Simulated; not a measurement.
# SiAs+ (singlet): correlated methods under varied settings at distance Si1–As2 = 3.763 Å, part 2 of 3

Gaussian basis; the settings change from run to run. The steps go on from the part before.

## 8. MRCISD+Q(relaxed)(4,5)/STO-3G

Input file in.yaml:

```yaml
crystal:
  periodic: [false, false, false]
  atoms:
    - {symbol: Si, position_ang: [0.000000, 0.000000, 0.000000]}
    - {symbol: As, position_ang: [0.000000, 0.000000, 3.763000]}
basis:
  gaussian: {orbitals: STO-3G}
total_charge: 1
correlation: {method: fic_mrcisd_q_relaxed, electrons: outside_noble_gas, active_space: {window: {electrons: 4, orbitals: 5}, states: [{multiplicity: 1, weights: [1, 1, 1, 1]}, {multiplicity: 3, weights: [1]}]}}
```

Command:

```bash
dft run in.yaml --threads 1 --pin off --events-out ev --progress --plain --max-ram 2393MiB
```

Standard output:

```text
Functional definition: HF
  name "HF"
  cite "Fock, Z. Phys. 61, 126 (1930) doi:10.1007/BF01340294"
  parent pbe
  exchange = exact_x
  correlation = 0
328 factors; integrals over basis functions are off by at most 3.7e-8 eV
mean field evaluation 1: about -67866.4835 eV, gradient 1.3e1 eV
mean field evaluation 2: about -67866.4858 eV, gradient 1.3e1 eV
mean field evaluation 4: about -67822.6982 eV, gradient 2.9e1 eV
mean field evaluation 8: about -67869.0393 eV, gradient 1.6e1 eV
mean field evaluation 16: about -67876.2501 eV, gradient 3.1e-6 eV
mean field evaluation 32: about -67872.0717 eV, gradient 1.4e1 eV
mean field evaluation 64: about -67876.2436 eV, gradient 5.9e-1 eV
mean field evaluation 96: about -67875.4587 eV, gradient 5.8e0 eV
mean field evaluation 128: about -67870.0327 eV, gradient 1.7e1 eV
mean field evaluation 160: about -67874.7944 eV, gradient 7.4e-7 eV
mean field evaluation 192: about -67875.1849 eV, gradient 1.1e0 eV
mean field -67876.25013885 eV, -2494.4061844279 hartree, gradient 3.1e-6 eV, S^2 0.000000; 19 other end points of the search recorded, 0 dependent functions left out; unrestricted orbitals would lower it
reference -67876.25013885 eV, -2494.4061844279 hartree; 23, 23 occupied and 4, 4 virtual orbitals, 328 factors
state -67879.52053152 eV, -2494.5263691418 hartree
state -67879.52033481 eV, -2494.5263619129 hartree
state -67879.44843890 eV, -2494.5237197868 hartree
state -67879.30097534 eV, -2494.5183006011 hartree
contracted CI cycle   1: correlation 0.00000000 eV, 0.0000000000 hartree, residual 4.05e0 eV
contracted CI cycle   2: correlation -0.76312420 eV, -0.0280442970 hartree, residual 7.37e-1 eV
contracted CI cycle   3: correlation -0.78729083 eV, -0.0289324044 hartree, residual 3.79e-1 eV
contracted CI cycle   4: correlation -0.79285687 eV, -0.0291369526 hartree, residual 2.57e-1 eV
contracted CI cycle   5: correlation -0.79591760 eV, -0.0292494324 hartree, residual 1.27e-1 eV
contracted CI cycle   6: correlation -0.79643164 eV, -0.0292683228 hartree, residual 8.24e-2 eV
contracted CI cycle   7: correlation -0.79674981 eV, -0.0292800156 hartree, residual 3.87e-2 eV
contracted CI cycle   8: correlation -0.79683639 eV, -0.0292831972 hartree, residual 1.72e-2 eV
contracted CI cycle   9: correlation -0.79685849 eV, -0.0292840092 hartree, residual 7.15e-3 eV
contracted CI cycle  10: correlation -0.79686863 eV, -0.0292843821 hartree, residual 9.03e-3 eV
contracted CI cycle  11: correlation -0.79687617 eV, -0.0292846590 hartree, residual 7.32e-3 eV
contracted CI cycle  12: correlation -0.79687990 eV, -0.0292847962 hartree, residual 4.46e-3 eV
contracted CI cycle  13: correlation -0.79688094 eV, -0.0292848342 hartree, residual 3.13e-3 eV
contracted CI cycle  14: correlation -0.79688188 eV, -0.0292848691 hartree, residual 2.20e-3 eV
contracted CI cycle  15: correlation -0.79688223 eV, -0.0292848818 hartree, residual 1.35e-3 eV
state -67879.52053152 eV, -2494.5263691418 hartree; corrected -67880.34870456 eV, -2494.5568039397 hartree
contracted CI cycle   1: correlation 0.00000000 eV, 0.0000000000 hartree, residual 4.04e0 eV
contracted CI cycle   2: correlation -0.76398667 eV, -0.0280759922 hartree, residual 7.21e-1 eV
contracted CI cycle   3: correlation -0.78472360 eV, -0.0288380603 hartree, residual 3.46e-1 eV
contracted CI cycle   4: correlation -0.79123322 eV, -0.0290772846 hartree, residual 2.79e-1 eV
contracted CI cycle   5: correlation -0.79391178 eV, -0.0291757197 hartree, residual 1.64e-1 eV
contracted CI cycle   6: correlation -0.79542025 eV, -0.0292311552 hartree, residual 1.16e-1 eV
contracted CI cycle   7: correlation -0.79623326 eV, -0.0292610325 hartree, residual 5.65e-2 eV
contracted CI cycle   8: correlation -0.79640110 eV, -0.0292672006 hartree, residual 2.34e-2 eV
contracted CI cycle   9: correlation -0.79643430 eV, -0.0292684208 hartree, residual 1.27e-2 eV
contracted CI cycle  10: correlation -0.79644750 eV, -0.0292689058 hartree, residual 1.01e-2 eV
contracted CI cycle  11: correlation -0.79645896 eV, -0.0292693268 hartree, residual 8.89e-3 eV
contracted CI cycle  12: correlation -0.79646501 eV, -0.0292695492 hartree, residual 5.52e-3 eV
contracted CI cycle  13: correlation -0.79646763 eV, -0.0292696457 hartree, residual 4.98e-3 eV
contracted CI cycle  14: correlation -0.79646870 eV, -0.0292696849 hartree, residual 4.78e-3 eV
contracted CI cycle  15: correlation -0.79647051 eV, -0.0292697515 hartree, residual 3.35e-3 eV
contracted CI cycle  16: correlation -0.79647121 eV, -0.0292697772 hartree, residual 1.92e-3 eV
contracted CI cycle  17: correlation -0.79647148 eV, -0.0292697868 hartree, residual 1.18e-3 eV
state -67879.52033481 eV, -2494.5263619129 hartree; corrected -67880.34832109 eV, -2494.5567898475 hartree
contracted CI cycle   1: correlation 0.00000000 eV, 0.0000000000 hartree, residual 3.98e0 eV
contracted CI cycle   2: correlation -0.72566321 eV, -0.0266676312 hartree, residual 9.87e-1 eV
contracted CI cycle   3: correlation -0.77080915 eV, -0.0283267137 hartree, residual 3.04e-1 eV
contracted CI cycle   4: correlation -0.77459318 eV, -0.0284657742 hartree, residual 2.02e-1 eV
contracted CI cycle   5: correlation -0.77746149 eV, -0.0285711829 hartree, residual 1.11e-1 eV
contracted CI cycle   6: correlation -0.77819863 eV, -0.0285982721 hartree, residual 7.63e-2 eV
contracted CI cycle   7: correlation -0.77852629 eV, -0.0286103136 hartree, residual 6.01e-2 eV
contracted CI cycle   8: correlation -0.77875242 eV, -0.0286186235 hartree, residual 2.63e-2 eV
contracted CI cycle   9: correlation -0.77878674 eV, -0.0286198849 hartree, residual 9.76e-3 eV
contracted CI cycle  10: correlation -0.77879405 eV, -0.0286201536 hartree, residual 5.02e-3 eV
contracted CI cycle  11: correlation -0.77879617 eV, -0.0286202314 hartree, residual 3.61e-3 eV
contracted CI cycle  12: correlation -0.77879686 eV, -0.0286202566 hartree, residual 2.76e-3 eV
contracted CI cycle  13: correlation -0.77879744 eV, -0.0286202780 hartree, residual 1.85e-3 eV
contracted CI cycle  14: correlation -0.77879771 eV, -0.0286202878 hartree, residual 1.43e-3 eV
contracted CI cycle  15: correlation -0.77879793 eV, -0.0286202961 hartree, residual 7.73e-4 eV
state -67879.44843890 eV, -2494.5237197868 hartree; corrected -67880.26051454 eV, -2494.5535630161 hartree
contracted CI cycle   1: correlation 0.00000000 eV, 0.0000000000 hartree, residual 3.93e0 eV
contracted CI cycle   2: correlation -0.73239075 eV, -0.0269148635 hartree, residual 5.94e-1 eV
contracted CI cycle   3: correlation -0.74885428 eV, -0.0275198872 hartree, residual 2.57e-1 eV
contracted CI cycle   4: correlation -0.75215402 eV, -0.0276411503 hartree, residual 1.44e-1 eV
contracted CI cycle   5: correlation -0.75287783 eV, -0.0276677499 hartree, residual 8.99e-2 eV
contracted CI cycle   6: correlation -0.75370850 eV, -0.0276982765 hartree, residual 9.99e-2 eV
contracted CI cycle   7: correlation -0.75518113 eV, -0.0277523947 hartree, residual 1.19e-1 eV
contracted CI cycle   8: correlation -0.75616085 eV, -0.0277883986 hartree, residual 7.21e-2 eV
contracted CI cycle   9: correlation -0.75653896 eV, -0.0278022942 hartree, residual 5.19e-2 eV
contracted CI cycle  10: correlation -0.75681305 eV, -0.0278123666 hartree, residual 4.85e-2 eV
contracted CI cycle  11: correlation -0.75703456 eV, -0.0278205070 hartree, residual 3.77e-2 eV
contracted CI cycle  12: correlation -0.75710231 eV, -0.0278229966 hartree, residual 1.97e-2 eV
contracted CI cycle  13: correlation -0.75711370 eV, -0.0278234153 hartree, residual 1.10e-2 eV
contracted CI cycle  14: correlation -0.75712466 eV, -0.0278238180 hartree, residual 9.14e-3 eV
contracted CI cycle  15: correlation -0.75713242 eV, -0.0278241031 hartree, residual 6.83e-3 eV
contracted CI cycle  16: correlation -0.75713650 eV, -0.0278242531 hartree, residual 6.01e-3 eV
contracted CI cycle  17: correlation -0.75714109 eV, -0.0278244220 hartree, residual 7.24e-3 eV
contracted CI cycle  18: correlation -0.75714917 eV, -0.0278247188 hartree, residual 9.68e-3 eV
contracted CI cycle  19: correlation -0.75715933 eV, -0.0278250923 hartree, residual 1.08e-2 eV
contracted CI cycle  20: correlation -0.75716446 eV, -0.0278252808 hartree, residual 1.07e-2 eV
contracted CI cycle  21: correlation -0.75717067 eV, -0.0278255088 hartree, residual 6.93e-3 eV
contracted CI cycle  22: correlation -0.75717467 eV, -0.0278256560 hartree, residual 4.33e-3 eV
contracted CI cycle  23: correlation -0.75717579 eV, -0.0278256971 hartree, residual 3.02e-3 eV
contracted CI cycle  24: correlation -0.75717645 eV, -0.0278257213 hartree, residual 1.79e-3 eV
contracted CI cycle  25: correlation -0.75717664 eV, -0.0278257282 hartree, residual 9.89e-4 eV
state -67879.30097534 eV, -2494.5183006011 hartree; corrected -67880.09922817 eV, -2494.5476358513 hartree
state -67881.49865500 eV, -2494.5990638389 hartree
contracted CI cycle   1: correlation 0.00000000 eV, 0.0000000000 hartree, residual 3.92e0 eV
contracted CI cycle   2: correlation -0.73154601 eV, -0.0268838201 hartree, residual 6.02e-1 eV
contracted CI cycle   3: correlation -0.74640795 eV, -0.0274299862 hartree, residual 2.57e-1 eV
contracted CI cycle   4: correlation -0.74959102 eV, -0.0275469618 hartree, residual 4.97e-2 eV
contracted CI cycle   5: correlation -0.74970079 eV, -0.0275509960 hartree, residual 1.63e-2 eV
contracted CI cycle   6: correlation -0.74971535 eV, -0.0275515309 hartree, residual 7.92e-3 eV
contracted CI cycle   7: correlation -0.74971831 eV, -0.0275516398 hartree, residual 3.68e-3 eV
contracted CI cycle   8: correlation -0.74971910 eV, -0.0275516686 hartree, residual 2.15e-3 eV
contracted CI cycle   9: correlation -0.74971935 eV, -0.0275516780 hartree, residual 9.74e-4 eV
state -67881.49865500 eV, -2494.5990638389 hartree; corrected -67882.27639583 eV, -2494.6276452872 hartree
state -67879.37936787 eV, -2494.5211814734 hartree
state -67879.37815228 eV, -2494.5211368011 hartree
state -67879.37737039 eV, -2494.5211080675 hartree
state -67879.37736319 eV, -2494.5211078029 hartree
contracted CI cycle   1: correlation 0.00000000 eV, 0.0000000000 hartree, residual 4.09e0 eV
contracted CI cycle   2: correlation -0.81407389 eV, -0.0299166635 hartree, residual 8.37e-1 eV
contracted CI cycle   3: correlation -0.85968588 eV, -0.0315928732 hartree, residual 6.02e-1 eV
contracted CI cycle   4: correlation -0.87771485 eV, -0.0322554256 hartree, residual 3.57e-1 eV
contracted CI cycle   5: correlation -0.88520118 eV, -0.0325305432 hartree, residual 1.68e-1 eV
contracted CI cycle   6: correlation -0.88666828 eV, -0.0325844584 hartree, residual 9.63e-2 eV
contracted CI cycle   7: correlation -0.88722784 eV, -0.0326050219 hartree, residual 5.12e-2 eV
contracted CI cycle   8: correlation -0.88734650 eV, -0.0326093823 hartree, residual 2.18e-2 eV
contracted CI cycle   9: correlation -0.88737260 eV, -0.0326103415 hartree, residual 1.11e-2 eV
contracted CI cycle  10: correlation -0.88738503 eV, -0.0326107984 hartree, residual 1.08e-2 eV
contracted CI cycle  11: correlation -0.88739337 eV, -0.0326111047 hartree, residual 5.30e-3 eV
contracted CI cycle  12: correlation -0.88739526 eV, -0.0326111741 hartree, residual 3.35e-3 eV
contracted CI cycle  13: correlation -0.88739634 eV, -0.0326112139 hartree, residual 3.19e-3 eV
contracted CI cycle  14: correlation -0.88739754 eV, -0.0326112582 hartree, residual 3.05e-3 eV
contracted CI cycle  15: correlation -0.88739830 eV, -0.0326112860 hartree, residual 2.24e-3 eV
contracted CI cycle  16: correlation -0.88739860 eV, -0.0326112969 hartree, residual 1.41e-3 eV
contracted CI cycle  17: correlation -0.88739873 eV, -0.0326113019 hartree, residual 7.05e-4 eV
contracted CI cycle  18: correlation -0.88739876 eV, -0.0326113029 hartree, residual 2.91e-4 eV
state -67879.37936787 eV, -2494.5211814734 hartree; corrected -67880.33376602 eV, -2494.5562549586 hartree
contracted CI cycle   1: correlation 0.00000000 eV, 0.0000000000 hartree, residual 4.10e0 eV
contracted CI cycle   2: correlation -0.82017994 eV, -0.0301410567 hartree, residual 7.89e-1 eV
contracted CI cycle   3: correlation -0.86681993 eV, -0.0318550449 hartree, residual 6.38e-1 eV
contracted CI cycle   4: correlation -0.88711961 eV, -0.0326010443 hartree, residual 3.02e-1 eV
contracted CI cycle   5: correlation -0.89317863 eV, -0.0328237092 hartree, residual 1.60e-1 eV
contracted CI cycle   6: correlation -0.89466213 eV, -0.0328782269 hartree, residual 8.60e-2 eV
contracted CI cycle   7: correlation -0.89505939 eV, -0.0328928258 hartree, residual 3.73e-2 eV
contracted CI cycle   8: correlation -0.89514419 eV, -0.0328959421 hartree, residual 2.42e-2 eV
contracted CI cycle   9: correlation -0.89520350 eV, -0.0328981219 hartree, residual 2.63e-2 eV
contracted CI cycle  10: correlation -0.89526696 eV, -0.0329004539 hartree, residual 2.65e-2 eV
contracted CI cycle  11: correlation -0.89530284 eV, -0.0329017726 hartree, residual 9.23e-3 eV
contracted CI cycle  12: correlation -0.89530785 eV, -0.0329019565 hartree, residual 5.80e-3 eV
contracted CI cycle  13: correlation -0.89531070 eV, -0.0329020615 hartree, residual 4.19e-3 eV
contracted CI cycle  14: correlation -0.89531298 eV, -0.0329021450 hartree, residual 4.11e-3 eV
contracted CI cycle  15: correlation -0.89531429 eV, -0.0329021933 hartree, residual 3.01e-3 eV
contracted CI cycle  16: correlation -0.89531477 eV, -0.0329022110 hartree, residual 1.56e-3 eV
contracted CI cycle  17: correlation -0.89531488 eV, -0.0329022151 hartree, residual 7.13e-4 eV
contracted CI cycle  18: correlation -0.89531492 eV, -0.0329022163 hartree, residual 3.50e-4 eV
contracted CI cycle  19: correlation -0.89531492 eV, -0.0329022165 hartree, residual 1.33e-4 eV
state -67879.37815228 eV, -2494.5211368011 hartree; corrected -67880.34312988 eV, -2494.5565990740 hartree
contracted CI cycle   1: correlation 0.00000000 eV, 0.0000000000 hartree, residual 4.09e0 eV
contracted CI cycle   2: correlation -0.81893576 eV, -0.0300953340 hartree, residual 8.10e-1 eV
contracted CI cycle   3: correlation -0.86595020 eV, -0.0318230827 hartree, residual 6.05e-1 eV
contracted CI cycle   4: correlation -0.88436950 eV, -0.0324999797 hartree, residual 3.43e-1 eV
contracted CI cycle   5: correlation -0.89096106 eV, -0.0327422149 hartree, residual 1.62e-1 eV
contracted CI cycle   6: correlation -0.89282648 eV, -0.0328107679 hartree, residual 1.05e-1 eV
contracted CI cycle   7: correlation -0.89363653 eV, -0.0328405369 hartree, residual 7.01e-2 eV
contracted CI cycle   8: correlation -0.89405977 eV, -0.0328560907 hartree, residual 6.35e-2 eV
contracted CI cycle   9: correlation -0.89449803 eV, -0.0328721962 hartree, residual 6.44e-2 eV
contracted CI cycle  10: correlation -0.89480212 eV, -0.0328833714 hartree, residual 4.06e-2 eV
contracted CI cycle  11: correlation -0.89487403 eV, -0.0328860141 hartree, residual 1.29e-2 eV
contracted CI cycle  12: correlation -0.89488198 eV, -0.0328863063 hartree, residual 6.85e-3 eV
contracted CI cycle  13: correlation -0.89488442 eV, -0.0328863960 hartree, residual 3.33e-3 eV
contracted CI cycle  14: correlation -0.89488498 eV, -0.0328864163 hartree, residual 1.47e-3 eV
contracted CI cycle  15: correlation -0.89488508 eV, -0.0328864200 hartree, residual 5.98e-4 eV
contracted CI cycle  16: correlation -0.89488511 eV, -0.0328864213 hartree, residual 5.00e-4 eV
contracted CI cycle  17: correlation -0.89488514 eV, -0.0328864222 hartree, residual 4.97e-4 eV
contracted CI cycle  18: correlation -0.89488516 eV, -0.0328864229 hartree, residual 3.33e-4 eV
contracted CI cycle   1: correlation 0.00000000 eV, 0.0000000000 hartree, residual 4.09e0 eV
contracted CI cycle   2: correlation -0.81896559 eV, -0.0300964304 hartree, residual 8.09e-1 eV
contracted CI cycle   3: correlation -0.86470448 eV, -0.0317773034 hartree, residual 6.20e-1 eV
contracted CI cycle   4: correlation -0.88323238 eV, -0.0324581915 hartree, residual 3.63e-1 eV
contracted CI cycle   5: correlation -0.89098346 eV, -0.0327430382 hartree, residual 1.60e-1 eV
contracted CI cycle   6: correlation -0.89296655 eV, -0.0328159153 hartree, residual 1.01e-1 eV
contracted CI cycle   7: correlation -0.89379202 eV, -0.0328462510 hartree, residual 6.54e-2 eV
contracted CI cycle   8: correlation -0.89424157 eV, -0.0328627717 hartree, residual 6.20e-2 eV
contracted CI cycle   9: correlation -0.89469265 eV, -0.0328793486 hartree, residual 5.62e-2 eV
contracted CI cycle  10: correlation -0.89487743 eV, -0.0328861389 hartree, residual 2.70e-2 eV
contracted CI cycle  11: correlation -0.89490698 eV, -0.0328872248 hartree, residual 9.34e-3 eV
contracted CI cycle  12: correlation -0.89491242 eV, -0.0328874247 hartree, residual 6.14e-3 eV
contracted CI cycle  13: correlation -0.89491442 eV, -0.0328874983 hartree, residual 2.91e-3 eV
contracted CI cycle  14: correlation -0.89491496 eV, -0.0328875182 hartree, residual 1.78e-3 eV
contracted CI cycle  15: correlation -0.89491520 eV, -0.0328875270 hartree, residual 1.62e-3 eV
contracted CI cycle  16: correlation -0.89491543 eV, -0.0328875354 hartree, residual 1.34e-3 eV
contracted CI cycle  17: correlation -0.89491556 eV, -0.0328875401 hartree, residual 6.76e-4 eV
state -67879.37737039 eV, -2494.5211080675 hartree; corrected -67880.34520042 eV, -2494.5566751649 hartree
state -67879.37736319 eV, -2494.5211078029 hartree; corrected -67880.34519322 eV, -2494.5566749003 hartree
state -67881.48206710 eV, -2494.5984542450 hartree
contracted CI cycle   1: correlation 0.00000000 eV, 0.0000000000 hartree, residual 3.93e0 eV
contracted CI cycle   2: correlation -0.73446576 eV, -0.0269911189 hartree, residual 8.00e-1 eV
contracted CI cycle   3: correlation -0.76031726 eV, -0.0279411441 hartree, residual 2.92e-1 eV
contracted CI cycle   4: correlation -0.76391066 eV, -0.0280731989 hartree, residual 1.06e-1 eV
contracted CI cycle   5: correlation -0.76436934 eV, -0.0280900553 hartree, residual 3.89e-2 eV
contracted CI cycle   6: correlation -0.76442300 eV, -0.0280920270 hartree, residual 6.83e-3 eV
contracted CI cycle   7: correlation -0.76442520 eV, -0.0280921080 hartree, residual 3.54e-3 eV
contracted CI cycle   8: correlation -0.76442618 eV, -0.0280921439 hartree, residual 1.90e-3 eV
contracted CI cycle   9: correlation -0.76442635 eV, -0.0280921502 hartree, residual 9.53e-4 eV
state -67881.48206710 eV, -2494.5984542450 hartree; corrected -67882.27777565 eV, -2494.6276959946 hartree
state -67879.37936787 eV, -2494.5211814734 hartree; corrected -67880.33376602 eV, -2494.5562549586 hartree
state -67879.37815228 eV, -2494.5211368011 hartree; corrected -67880.34312988 eV, -2494.5565990740 hartree
state -67879.37737039 eV, -2494.5211080675 hartree; corrected -67880.34520042 eV, -2494.5566751649 hartree
state -67879.37736319 eV, -2494.5211078029 hartree; corrected -67880.34519322 eV, -2494.5566749003 hartree
state -67881.48206710 eV, -2494.5984542450 hartree; corrected -67882.27777565 eV, -2494.6276959946 hartree
the orbitals are reached from a further start. From the first start the search ends at -67879.85771268 eV, -2494.5387603209 hartree
WARN: the results are in doubt because another end's mean lies 0.059 eV lower, and its corrected mean 0.062 eV higher
Total energy: -67880.72901304 eV, -2494.5707800185 hartree
In doubt: another end's mean lies 0.059 eV lower, and its corrected mean 0.062 eV higher
```

It took 4.7 s on 1 thread of Arm Neoverse V2, shared host.

From the report: 28 determinants; active occupations (of the averaged states) 1.41, 0.80, 0.80, 0.60, 0.40. Mind the lines of doubt at the end of the log.

(Part 2 of 3 ends here.)
